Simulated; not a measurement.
# ZnS: biaxial against axial strain, part 2 of 2

The task, for ZnS: strain the cell in the xy plane and along z independently.

DFT PBEsol, scalar-relativistic, plane waves, PAW. Earlier steps stand in the parts before.

### 12 Point p = -0.030, q = -0.015

Input file input.yaml:

```yaml
crystal:
  lattice:
    - [0.0, 2.6235105, 2.66408025]
    - [2.6235105, 0.0, 2.66408025]
    - [2.6235105, 2.6235105, 0.0]
  atoms:
    - { symbol: Zn, position: [0.0, 0.0, 0.0] }
    - { symbol: S, position: [0.75, 0.75, 0.75] }
basis:
  ecutwfc: 420
kpoints:
  mp_grid: { grid: [10, 10, 10] }
hamiltonian:
  xc: pbesol
scf:
  occupations: { method: gaussian, width: 0.05 }
output:
  forces: true
  stress: true
  eigenvalues: true
```

The log of the run, cut to the lines that bear on the results:

```text
[...]
SCF converged after 6 iterations
Free energy (F): -4167.418405 eV
[...]
E sigma→0 (E₀):  -4167.418405 eV
Fermi energy:    7.832019 eV
[...]
--- Forces (eV/Å), atoms counted from 1 ---
  atom   1  Zn    -0.00000000     0.00000000     0.00000000
  atom   2  S      0.00000000     0.00000000    -0.00000000
[...]
--- Stress (GPa, compression-positive) ---
        4.282795      -0.000000       0.000000
       -0.000000       4.282795       0.000000
       -0.000000       0.000000       3.647488
  P = ⅓ Tr σ = 4.0710 GPa (40.710 kbar)
--- Band table (eV; the first three rows and the last of 102) ---
  k-point 0: bands = ["-7.0183", "-0.0265", "-0.0163", "-0.0163", "0.5664", "0.5735", "6.6379", "6.6976", "6.6976", "8.9657", "12.8802", "12.8870", "12.8870"]
[...]
```

Wall time 7.9 s (1 thread of an Arm CPU, shared host); peak memory 0.34 GiB.

### 13 p = -0.030, q = 0.015

input.yaml, as its differences from that of step 12:

```diff
@@ -2,4 +2,4 @@
   lattice:
-    - [0.0, 2.6235105, 2.66408025]
-    - [2.6235105, 0.0, 2.66408025]
+    - [0.0, 2.6235105, 2.74521975]
+    - [2.6235105, 0.0, 2.74521975]
     - [2.6235105, 2.6235105, 0.0]
```

The log of the run, cut to the lines that bear on the results:

```text
Warning: RAYON_NUM_THREADS=1 ignored (pool sized by the plan → 1); use --threads N
[...]
[... 4 set-up lines as earlier in the session ...]
[...]
Crystal: 2 atoms, lattice volume = 37.790 Å³
Basis set: ecut = 420 eV, 741 PW (Γ), exchange–correlation on 54×54×50 points (8 copies of the dense FFT grid, shifted against one another)
Bands: 13, of which v1, the nominal top of the filled ones, is band 9 counted from 1 (8 counted from 0)
[... 1 set-up line as earlier in the session ...]
Space group: I-4m2 (ITA 119), of the structure as read, at distance tolerance 3.4e-5 Å
k-points: 102 of 1000 (time reversal used)
[...]
SCF iter   1: F=—  HF=-4167.434978 eV  |F-HF|=—  |Δ(HF+E_count)|=         —  Δρ=5.60e-3  dr2=1.34e-2  ethr=1.77e-3  ⟨swp⟩=5.4  Hψ=7839  notcnv=0
[...]
SCF iter   6: F=-4167.430703 eV  HF=-4167.430703 eV  |F-HF|=4.84e-9  |Δ(HF+E_count)|=   2.25e-7  Δρ=4.89e-6  dr2=5.35e-9  ethr=5.56e-10  ⟨swp⟩=5.8  Hψ=6709  notcnv=0
[...]
SCF converged after 6 iterations
Free energy (F): -4167.430703 eV
[...]
E sigma→0 (E₀):  -4167.430703 eV
Fermi energy:    7.364164 eV
[...]
--- Forces (eV/Å), atoms counted from 1 ---
  atom   1  Zn    -0.00000000     0.00000000     0.00000000
  atom   2  S      0.00000000    -0.00000000     0.00000000
[...]
--- Stress (GPa, compression-positive) ---
        1.987216       0.000000      -0.000000
        0.000000       1.987216       0.000000
        0.000000       0.000000      -0.074833
  P = ⅓ Tr σ = 1.2999 GPa (12.999 kbar)
--- Band table (eV; the first three rows and the last of 102) ---
  k-point 0: bands = ["-7.2021", "-0.3136", "-0.2834", "-0.2834", "0.2453", "0.2637", "6.1354", "6.3184", "6.3184", "8.4091", "12.5024", "12.5170", "12.5170"]
[...]
```

Run time: 8.1 s. Hardware: 1 thread of an Arm CPU, shared host; peak memory 0.34 GiB.

### 14 At p = -0.015, q = -0.030

input.yaml, as its differences from that of step 13:

```diff
@@ -2,5 +2,5 @@
   lattice:
-    - [0.0, 2.6235105, 2.74521975]
-    - [2.6235105, 0.0, 2.74521975]
-    - [2.6235105, 2.6235105, 0.0]
+    - [0.0, 2.66408025, 2.6235105]
+    - [2.66408025, 0.0, 2.6235105]
+    - [2.66408025, 2.66408025, 0.0]
   atoms:
```

The log of the run, cut to the lines that bear on the results:

```text
[...]
SCF converged after 6 iterations
Free energy (F): -4167.430272 eV
[...]
E sigma→0 (E₀):  -4167.430272 eV
Fermi energy:    7.591313 eV
[...]
--- Forces (eV/Å), atoms counted from 1 ---
  atom   1  Zn    -0.00000000     0.00000000    -0.00000000
  atom   2  S      0.00000000     0.00000000    -0.00000000
[...]
--- Stress (GPa, compression-positive) ---
        2.433794      -0.000000       0.000000
       -0.000000       2.433794       0.000000
        0.000000       0.000000       3.040724
  P = ⅓ Tr σ = 2.6361 GPa (26.361 kbar)
--- Band table (eV; the first three rows and the last of 102) ---
  k-point 0: bands = ["-7.1147", "-0.1647", "-0.1647", "-0.1552", "0.4052", "0.4117", "6.4441", "6.4441", "6.4994", "8.6832", "12.6844", "12.6844", "12.6902"]
[...]
```

Wall time 7.7 s (1 thread of an Arm CPU, shared host); peak memory 0.34 GiB.

### 15 At p = -0.015, q = 0.000

input.yaml, as its differences from that of step 14:

```diff
@@ -2,4 +2,4 @@
   lattice:
-    - [0.0, 2.66408025, 2.6235105]
-    - [2.66408025, 0.0, 2.6235105]
+    - [0.0, 2.66408025, 2.70465]
+    - [2.66408025, 0.0, 2.70465]
     - [2.66408025, 2.66408025, 0.0]
```

The log of the run, cut to the lines that bear on the results:

```text
Warning: RAYON_NUM_THREADS=1 ignored (pool sized by the plan → 1); use --threads N
[...]
[... 4 set-up lines as earlier in the session ...]
[...]
Crystal: 2 atoms, lattice volume = 38.392 Å³
Basis set: ecut = 420 eV, 733 PW (Γ), exchange–correlation on 54×54×54 points (8 copies of the dense FFT grid, shifted against one another)
Bands: 13, of which v1, the nominal top of the filled ones, is band 9 counted from 1 (8 counted from 0)
[... 2 set-up lines as earlier in the session ...]
k-points: 102 of 1000 (time reversal used)
[...]
SCF iter   1: F=—  HF=-4167.444034 eV  |F-HF|=—  |Δ(HF+E_count)|=         —  Δρ=5.56e-3  dr2=1.38e-2  ethr=1.77e-3  ⟨swp⟩=5.3  Hψ=7816  notcnv=0
[...]
SCF iter   6: F=-4167.439684 eV  HF=-4167.439684 eV  |F-HF|=4.55e-9  |Δ(HF+E_count)|=   1.66e-7  Δρ=4.23e-6  dr2=3.50e-9  ethr=5.56e-10  ⟨swp⟩=5.7  Hψ=6562  notcnv=0
[...]
SCF converged after 6 iterations
Free energy (F): -4167.439684 eV
[...]
E sigma→0 (E₀):  -4167.439684 eV
Fermi energy:    7.100580 eV
[...]
--- Forces (eV/Å), atoms counted from 1 ---
  atom   1  Zn    -0.00000000     0.00000000     0.00000000
  atom   2  S      0.00000000     0.00000000     0.00000000
[...]
--- Stress (GPa, compression-positive) ---
        0.274579       0.000000       0.000000
        0.000000       0.274579       0.000000
       -0.000000       0.000000      -0.382699
  P = ⅓ Tr σ = 0.0555 GPa (0.555 kbar)
--- Band table (eV; the first three rows and the last of 102) ---
  k-point 0: bands = ["-7.3026", "-0.4465", "-0.4371", "-0.4371", "0.0887", "0.0944", "6.0088", "6.0654", "6.0654", "8.1349", "12.2973", "12.3012", "12.3012"]
[...]
```

Wall time 8.2 s (1 thread of an Arm CPU, shared host); peak memory 0.34 GiB.

### 16 At p = -0.015, q = 0.030

input.yaml, as its differences from that of step 15:

```diff
@@ -2,4 +2,4 @@
   lattice:
-    - [0.0, 2.66408025, 2.70465]
-    - [2.66408025, 0.0, 2.70465]
+    - [0.0, 2.66408025, 2.7857895]
+    - [2.66408025, 0.0, 2.7857895]
     - [2.66408025, 2.66408025, 0.0]
```

The log of the run, cut to the lines that bear on the results:

```text
Warning: RAYON_NUM_THREADS=1 ignored (pool sized by the plan → 1); use --threads N
[...]
[... 4 set-up lines as earlier in the session ...]
[...]
Crystal: 2 atoms, lattice volume = 39.543 Å³
Basis set: ecut = 420 eV, 781 PW (Γ), exchange–correlation on 54×54×54 points (8 copies of the dense FFT grid, shifted against one another)
Bands: 13, of which v1, the nominal top of the filled ones, is band 9 counted from 1 (8 counted from 0)
[... 2 set-up lines as earlier in the session ...]
k-points: 102 of 1000 (time reversal used)
[...]
SCF iter   1: F=—  HF=-4167.429702 eV  |F-HF|=—  |Δ(HF+E_count)|=         —  Δρ=5.45e-3  dr2=1.42e-2  ethr=1.77e-3  ⟨swp⟩=5.3  Hψ=7717  notcnv=0
[...]
SCF iter   6: F=-4167.425334 eV  HF=-4167.425334 eV  |F-HF|=1.66e-9  |Δ(HF+E_count)|=   1.29e-7  Δρ=4.89e-6  dr2=5.42e-9  ethr=5.56e-10  ⟨swp⟩=5.0  Hψ=6415  notcnv=0
[...]
SCF converged after 6 iterations
Free energy (F): -4167.425334 eV
[...]
E sigma→0 (E₀):  -4167.425334 eV
Fermi energy:    6.661517 eV
[...]
--- Forces (eV/Å), atoms counted from 1 ---
  atom   1  Zn    -0.00000000    -0.00000000     0.00000000
  atom   2  S      0.00000000    -0.00000000    -0.00000000
[...]
--- Stress (GPa, compression-positive) ---
       -1.481128      -0.000000       0.000000
       -0.000000      -1.481128       0.000000
        0.000000       0.000000      -3.571703
  P = ⅓ Tr σ = -2.1780 GPa (-21.780 kbar)
--- Band table (eV; the first three rows and the last of 102) ---
  k-point 0: bands = ["-7.4774", "-0.7241", "-0.6962", "-0.6962", "-0.2196", "-0.2053", "5.5382", "5.7117", "5.7117", "7.6104", "11.9418", "11.9483", "11.9483"]
[...]
```

Run time: 8.3 s. Hardware: 1 thread of an Arm CPU, shared host; peak memory 0.35 GiB.

### 17 Point p = 0.000, q = -0.015

input.yaml, as its differences from that of step 16:

```diff
@@ -2,5 +2,5 @@
   lattice:
-    - [0.0, 2.66408025, 2.7857895]
-    - [2.66408025, 0.0, 2.7857895]
-    - [2.66408025, 2.66408025, 0.0]
+    - [0.0, 2.70465, 2.66408025]
+    - [2.70465, 0.0, 2.66408025]
+    - [2.70465, 2.70465, 0.0]
   atoms:
```

The log of the run, cut to the lines that bear on the results:

```text
Warning: RAYON_NUM_THREADS=1 ignored (pool sized by the plan → 1); use --threads N
[...]
[... 4 set-up lines as earlier in the session ...]
[...]
Crystal: 2 atoms, lattice volume = 38.976 Å³
Basis set: ecut = 420 eV, 741 PW (Γ), exchange–correlation on 54×54×54 points (8 copies of the dense FFT grid, shifted against one another)
Bands: 13, of which v1, the nominal top of the filled ones, is band 9 counted from 1 (8 counted from 0)
[... 2 set-up lines as earlier in the session ...]
k-points: 102 of 1000 (time reversal used)
[...]
SCF iter   1: F=—  HF=-4167.442186 eV  |F-HF|=—  |Δ(HF+E_count)|=         —  Δρ=5.52e-3  dr2=1.40e-2  ethr=1.77e-3  ⟨swp⟩=5.3  Hψ=7811  notcnv=0
[...]
SCF iter   6: F=-4167.437780 eV  HF=-4167.437780 eV  |F-HF|=1.06e-9  |Δ(HF+E_count)|=   1.24e-7  Δρ=4.39e-6  dr2=4.18e-9  ethr=5.49e-10  ⟨swp⟩=2.7  Hψ=4965  notcnv=0
[...]
SCF converged after 6 iterations
Free energy (F): -4167.437780 eV
[...]
E sigma→0 (E₀):  -4167.437780 eV
Fermi energy:    6.874797 eV
[...]
--- Forces (eV/Å), atoms counted from 1 ---
  atom   1  Zn    -0.00000000     0.00000000     0.00000000
  atom   2  S      0.00000000     0.00000000    -0.00000000
[...]
--- Stress (GPa, compression-positive) ---
       -1.311536       0.000000      -0.000000
        0.000000      -1.311536       0.000000
        0.000000       0.000000      -0.682807
  P = ⅓ Tr σ = -1.1020 GPa (-11.020 kbar)
--- Band table (eV; the first three rows and the last of 102) ---
  k-point 0: bands = ["-7.3942", "-0.5802", "-0.5802", "-0.5714", "-0.0665", "-0.0613", "5.8279", "5.8279", "5.8806", "7.8690", "12.1108", "12.1108", "12.1137"]
[...]
```

Wall time 7.6 s (1 thread of an Arm CPU, shared host); peak memory 0.34 GiB.

### 18 All points together

Energy above the undisturbed cell in meV/atom; points alike by symmetry are filled in, and a dash was not computed:

```csv
p \ q,-0.030,-0.015,0.000,0.015,0.030
-0.030,15.1,7.0,2.3,0.9,2.6
-0.015,1.1,–,-3.6,–,3.6
0.000,-2.5,-2.7,0.0,–,13.4
0.015,–,–,–,–,–
0.030,17.5,–,32.2,–,56.0
```

Pressure in GPa:

```
 p \ q  -0.030  -0.015  0.000  0.015  0.030
-0.030     5.6     4.1    2.6    1.3    0.1
-0.015     2.6       –    0.1      –   -2.2
 0.000     0.1    -1.1   -2.2      –   -4.1
 0.015       –       –      –      –      –
 0.030    -4.1       –   -5.8      –   -7.2
```

Gap on the mesh in eV:

| p \ q | -0.030 | -0.015 | 0.000 | 0.015 | 0.030 |
| --- | --- | --- | --- | --- | --- |
| -0.030 | 2.36 | 2.27 | 2.18 | 2.09 | 2.00 |
| -0.015 | 2.18 | – | 2.07 | – | 1.90 |
| 0.000 | 2.02 | 1.99 | 1.96 | – | 1.80 |
| 0.015 | – | – | – | – | – |
| 0.030 | 1.71 | – | 1.65 | – | 1.59 |

### 19 What came out

The summary covers parts 1 to 2.

```
                         quantity                                     value
                    highest point  56.0 meV/atom at (p, q) = (0.030, 0.030)
lowest point away from the origin          -3.6 meV/atom at (-0.015, 0.000)
```

In words: Of the points run, the lowest is (-0.015, 0.000), 3.6 meV/atom below the undisturbed cell, which was taken as given and not relaxed at this level. At |p| = |q| = 0.030, points where p and q have the same sign cost 35.5 meV/atom on average, those of opposite sign 10.0: stretching in the plane is cheaper with a contraction along z. The gap on the mesh runs from 1.59 to 2.36 eV over the map.
